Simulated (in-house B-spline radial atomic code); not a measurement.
# Fm³⁺: density, ELF and screening along the radius, part 2 of 2

Aim: the shell structure of Fm³⁺ in the radial density, the electron localisation function and the screened nuclear charge, under several settings.

Calculated with an in-house B-spline radial atomic code; several methods, spin-polarised, as named in each step. Aim: the shell structure of Fm³⁺ in the radial density, the electron localisation function and the screened nuclear charge, under several settings.

### Step 4. Hartree-Fock, non-rel.

Input settings:

```ini
Z = 100
electrons = 97.0
configuration = [Rn] 5f11
hamiltonian = nr
method = hf
spin_polarised = True
```

Main fields:

```text
{
  "status": "converged",
  "scf [iteration, energy, orbital gradient]": [
    [1, -31238.9116298, 1.44],
    [2, -31258.4667588, 0.933],
    [3, -31279.8362216, 0.248],
    [4, -31280.9715968, 0.0962],
    [5, -31281.0828177, 0.0207],
    [6, -31281.0922462, 0.0105],
    [7, -31281.0948783, 0.00166],
    [8, -31281.0949258, 0.00079],
    [9, -31281.0949419, 5.95e-05],
    [10, -31281.094942, 1.13e-05],
    [11, -31281.094942, 1.4e-06],
    [12, -31281.094942, 5.99e-08]
  ],
  "energy [hartree]": {"total": -31281.094942, "kinetic": 31281.0949323, "nuclear": -74149.2172746, "coulomb": 12080.4017018, "exact_exchange": -493.374301406},
  "orbitals [hartree, bohr; first row names the columns]": [
    ["name", "occ", "eps", "<r>"],
    ["1s up", 1.0, -4418.3042, 0.015112],
    ["1s down", 1.0, -4418.3043, 0.015112],
    ["2s up", 1.0, -787.21249, 0.063028],
    ["2s down", 1.0, -787.20877, 0.063027],
    ["2p up", 3.0, -763.03327, 0.053142],
    ["2p down", 3.0, -763.0311, 0.053142],
    ["3s up", 1.0, -207.46698, 0.15579],
    ["3s down", 1.0, -207.4228, 0.15578],
    ["3p up", 3.0, -195.4332, 0.14757],
    ["3p down", 3.0, -195.38682, 0.14757],
    ["3d up", 5.0, -173.22522, 0.12756],
    ["3d down", 5.0, -173.1774, 0.12754],
    ["4s up", 1.0, -56.880923, 0.32651],
    ["4s down", 1.0, -56.864806, 0.32644],
    ["4p up", 3.0, -51.09578, 0.32478],
    ["4p down", 3.0, -51.078106, 0.32468],
    ["4d up", 5.0, -40.347645, 0.31823],
    ["4d down", 5.0, -40.325501, 0.3181],
    ["5s up", 1.0, -14.019151, 0.66271],
    ["5s down", 1.0, -13.855328, 0.66143],
    ["5p up", 3.0, -11.58848, 0.68648],
    ["5p down", 3.0, -11.401542, 0.685],
    ["4f up", 7.0, -25.336263, 0.2996],
    ["4f down", 7.0, -25.281447, 0.29991],
    ["5d up", 5.0, -7.2539449, 0.74917],
    ["5d down", 5.0, -7.0009261, 0.74762],
    ["6s up", 1.0, -2.8494227, 1.4952],
    ["6s down", 1.0, -2.7834511, 1.5115],
    ["6p up", 3.0, -2.0575652, 1.6524],
    ["6p down", 3.0, -2.0050635, 1.6753],
    ["5f up", 7.0, -2.008289, 0.96981],
    ["5f down", 4.0, -1.8817342, 0.98144]
  ],
  "sum_r [bohr^k]": {"-1": 741.4922, "1": 49.55405, "2": 50.46046}
}
```

Wall time 0.22 s (1 thread, shared host).

Fields along the radius, from the same record (one point in 4):

| r (bohr) | 4πr²n (1/bohr) | ELF | screened charge r·V (e) | reduced gradient s | 4πr²(n↑−n↓) |
| --- | --- | --- | --- | --- | --- |
| 0.00276 | 39.92 | 0.9982 | 97.98 | 0.4310 | -0.00001 |
| 0.00663 | 107.4 | 0.9853 | 95.32 | 0.5422 | -0.00002 |
| 0.0159 | 124.3 | 0.5343 | 89.83 | 0.6593 | -0.0002114 |
| 0.0382 | 179.1 | 0.6756 | 79.12 | 0.2912 | -0.002614 |
| 0.0917 | 172.8 | 0.4719 | 61.29 | 0.2258 | 0.1509 |
| 0.220 | 133.1 | 0.4336 | 37.80 | 0.1795 | 1.040 |
| 0.528 | 49.47 | 0.3516 | 16.97 | 0.2158 | 1.654 |
| 1.27 | 15.01 | 0.3954 | 5.107 | 0.5449 | 1.745 |
| 3.04 | 0.3717 | 0.1473 | 3.012 | 3.731 | -0.01341 |

### Step 5. PW91, non-rel.

Input settings:

```ini
Z = 100
electrons = 97.0
configuration = [Rn] 5f11
hamiltonian = nr
method = pw91,pw91
spin_polarised = True
```

Main fields:

```text
{
  "status": "converged",
  "scf [iteration, energy, orbital gradient]": [
    [1, -31246.1625018, 1.34],
    [2, -31256.6304673, 1.12],
    [3, -31287.1968501, 0.232],
    [4, -31288.0182749, 0.0665],
    [5, -31288.1125723, 0.0307],
    [6, -31288.1275864, 0.00289],
    [7, -31288.1277333, 0.00101],
    [8, -31288.1277635, 0.000152],
    [9, -31288.1277645, 7.1e-06],
    [10, -31288.1277645, 3.42e-07]
  ],
  "energy [hartree]": {"total": -31288.1277645, "kinetic": 31282.2514565, "nuclear": -74149.2531936, "coulomb": 12080.0717059, "xc": -501.197733279},
  "orbitals [hartree, bohr; first row names the columns]": [
    ["name", "occ", "eps", "<r>"],
    ["1s up", 1.0, -4391.0909, 0.015112],
    ["1s down", 1.0, -4391.0909, 0.015112],
    ["2s up", 1.0, -775.32546, 0.06305],
    ["2s down", 1.0, -775.32349, 0.06305],
    ["2p up", 3.0, -752.33971, 0.053111],
    ["2p down", 3.0, -752.33858, 0.053111],
    ["3s up", 1.0, -201.40087, 0.15596],
    ["3s down", 1.0, -201.37783, 0.15596],
    ["3p up", 3.0, -189.93763, 0.14758],
    ["3p down", 3.0, -189.91638, 0.14758],
    ["3d up", 5.0, -168.50318, 0.12742],
    ["3d down", 5.0, -168.48739, 0.12741],
    ["4s up", 1.0, -53.634201, 0.32787],
    ["4s down", 1.0, -53.625205, 0.32784],
    ["4p up", 3.0, -48.181191, 0.32588],
    ["4p down", 3.0, -48.17162, 0.32584],
    ["4d up", 5.0, -37.966844, 0.3191],
    ["4d down", 5.0, -37.955495, 0.31906],
    ["5s up", 1.0, -12.509964, 0.6616],
    ["5s down", 1.0, -12.439982, 0.66109],
    ["5p up", 3.0, -10.283032, 0.68451],
    ["5p down", 3.0, -10.211196, 0.68398],
    ["4f up", 7.0, -23.685961, 0.30036],
    ["4f down", 7.0, -23.668248, 0.30032],
    ["5d up", 5.0, -6.3231336, 0.74516],
    ["5d down", 5.0, -6.2483817, 0.74481],
    ["6s up", 1.0, -2.4553232, 1.4784],
    ["6s down", 1.0, -2.4153736, 1.4883],
    ["6p up", 3.0, -1.8246924, 1.6445],
    ["6p down", 3.0, -1.7933217, 1.6582],
    ["5f up", 7.0, -1.6266, 0.98453],
    ["5f down", 4.0, -1.5562905, 0.99237]
  ],
  "sum_r [bohr^k]": {"-1": 741.4925, "1": 49.56698, "2": 50.46315}
}
```

Run time: 0.13 s. Hardware: 1 thread, shared host.

The record's radial tables, every 4th point:

| r (bohr) | 4πr²n (1/bohr) | ELF | screened charge r·V (e) | reduced gradient s | 4πr²(n↑−n↓) |
| --- | --- | --- | --- | --- | --- |
| 0.00276 | 39.92 | 0.9981 | 97.98 | 0.4312 | 0.00000 |
| 0.00661 | 107.1 | 0.9854 | 95.33 | 0.5418 | -0.00001 |
| 0.0159 | 124.3 | 0.5344 | 89.83 | 0.6589 | -0.00005 |
| 0.0380 | 178.5 | 0.6726 | 79.20 | 0.2899 | -0.0002573 |
| 0.0911 | 172.3 | 0.4667 | 61.45 | 0.2281 | 0.1499 |
| 0.219 | 132.8 | 0.4293 | 37.93 | 0.1829 | 1.016 |
| 0.524 | 49.74 | 0.3448 | 17.13 | 0.2276 | 1.587 |
| 1.26 | 15.40 | 0.4007 | 5.160 | 0.5354 | 1.777 |
| 3.01 | 0.3944 | 0.1305 | 3.014 | 3.591 | -0.002203 |

### Step 6. LDA (VWN5), X2C

Input settings:

```ini
Z = 100
electrons = 97.0
configuration = [Rn] 5f11
hamiltonian = x2c
method = lda,vwn
spin_polarised = True
nucleus = fermi
rms_radius = 5.885171946257791
mass_number = 257
atomic_mass = 257.095105419
speed_of_light = 137.035999084
```

Main fields:

```text
{
  "status": "converged",
  "scf [iteration, energy, orbital gradient]": [
    [1, -34701.9380363, 2.07],
    [2, -34709.800155, 0.743],
    [3, -34721.9242029, 0.151],
    [4, -34722.4090065, 0.0445],
    [5, -34722.4564482, 0.0272],
    [6, -34722.4670737, 0.00391],
    [7, -34722.4670168, 0.00319],
    [8, -34722.4674003, 0.000384],
    [9, -34722.4674047, 9.22e-06],
    [10, -34722.4674047, 1.9e-07]
  ],
  "energy [hartree]": {"total": -34722.4674047, "kinetic": 44734.1924626, "nuclear": -91659.5451356, "coulomb": 12753.3350693, "xc": -550.449800885},
  "orbitals [hartree, bohr; first row names the columns]": [
    ["name", "occ", "eps", "<r>"],
    ["1s up", 1.0, -5208.8512, 0.011017],
    ["1s down", 1.0, -5208.8512, 0.011017],
    ["2s up", 1.0, -1006.8437, 0.04923],
    ["2s down", 1.0, -1006.8426, 0.04923],
    ["2p up", 3.0, -819.1349, 0.047125],
    ["2p down", 3.0, -819.13392, 0.047125],
    ["3s up", 1.0, -261.6729, 0.12946],
    ["3s down", 1.0, -261.65682, 0.12945],
    ["3p up", 3.0, -210.32325, 0.13494],
    ["3p down", 3.0, -210.3065, 0.13494],
    ["3d up", 5.0, -167.49412, 0.12455],
    ["3d down", 5.0, -167.48029, 0.12455],
    ["4s up", 1.0, -70.551914, 0.27944],
    ["4s down", 1.0, -70.540191, 0.27945],
    ["4p up", 3.0, -53.717759, 0.30307],
    ["4p down", 3.0, -53.706813, 0.30306],
    ["4d up", 5.0, -37.624348, 0.31514],
    ["4d down", 5.0, -37.612305, 0.31511],
    ["5s up", 1.0, -17.088975, 0.56744],
    ["5s down", 1.0, -17.040394, 0.56697],
    ["5p up", 3.0, -11.631034, 0.64002],
    ["5p down", 3.0, -11.572286, 0.63944],
    ["4f up", 7.0, -21.905973, 0.30509],
    ["4f down", 7.0, -21.88927, 0.30504],
    ["5d up", 5.0, -6.1563841, 0.74312],
    ["5d down", 5.0, -6.0901596, 0.74266],
    ["6s up", 1.0, -3.2974104, 1.2394],
    ["6s down", 1.0, -3.2425642, 1.2443],
    ["6p up", 3.0, -1.9939761, 1.5368],
    ["6p down", 3.0, -1.9546843, 1.548],
    ["5f up", 7.0, -1.3114661, 1.0586],
    ["5f down", 4.0, -1.2492137, 1.0693]
  ],
  "sum_r [bohr^k]": {"-1": 975.7883, "1": 48.3445, "2": 48.06963}
}
```

Wall time 0.18 s (1 thread, shared host).

The record's radial tables, every 4th point:

| r (bohr) | 4πr²n (1/bohr) | ELF | screened charge r·V (e) | reduced gradient s | 4πr²(n↑−n↓) |
| --- | --- | --- | --- | --- | --- |
| 0.00271 | 128.5 | 0.9979 | 97.56 | 0.7625 | -0.0001038 |
| 0.00646 | 162.6 | 0.9518 | 94.72 | 0.7750 | -0.0001031 |
| 0.0154 | 128.7 | 0.3165 | 89.16 | 0.5720 | -0.0002168 |
| 0.0367 | 202.2 | 0.7463 | 78.59 | 0.3870 | -0.0009885 |
| 0.0875 | 182.5 | 0.5493 | 61.38 | 0.1963 | 0.1126 |
| 0.209 | 132.9 | 0.4432 | 38.55 | 0.1610 | 0.9401 |
| 0.497 | 52.67 | 0.3587 | 17.82 | 0.2970 | 0.9158 |
| 1.18 | 18.93 | 0.4720 | 5.428 | 0.5120 | 2.249 |
| 2.82 | 0.5157 | 0.06159 | 3.019 | 3.213 | 0.02487 |

### Step 7. The runs side by side

This closing draws on all 2 parts.

| run | total energy (hartree) | highest level (eV) | radius holding 50 / 90 / 99 % (bohr) | radius at n = 0.001 (bohr) | ELF minima on the full grid (bohr) |
| --- | --- | --- | --- | --- | --- |
| LDA (VWN5), non-rel. | -31274.8010 | -42.578 | 0.325 / 1.21 / 2.29 | 3.37 | 0.025, 0.073, 0.17, 0.42, 1.3 |
| PBE, non-rel. | -31285.8611 | -42.263 | 0.325 / 1.21 / 2.29 | 3.38 | 0.025, 0.073, 0.18, 0.42, 1.3 |
| Hartree-Fock, non-rel. | -31281.0949 | -51.205 | 0.325 / 1.21 / 2.30 | 3.38 | 0.020, 0.074, 0.18, 0.42, 1.3 |
| PW91, non-rel. | -31288.1278 | -42.349 | 0.325 / 1.21 / 2.29 | 3.38 | 0.025, 0.073, 0.18, 0.42, 1.3 |
| LDA (VWN5), X2C | -34722.4674 | -33.993 | 0.316 / 1.20 / 2.21 | 3.29 | 0.015, 0.070, 0.17, 0.50, 0.95 |

In the first run ELF has 5 minima on the grid, which mark the borders between shells. On the record's full grid the screened charge (r times the electrostatic potential) falls from 99.9 near the nucleus to 3.00 at 5.8 bohr; far out it tends to the net charge, 3. The radius that holds 99 % of the electrons runs from 2.21 bohr (LDA (VWN5), X2C) to 2.30 bohr (Hartree-Fock, non-rel.). The grid is coarse (about 24 % a step), so the places of minima are rough. For X2C runs ELF uses the non-relativistic kinetic energy density, and the fields carry no picture-change correction.

Members of this set that are not shown: 3 used exact exchange with fractional occupations of an open shell, which is unsound here.
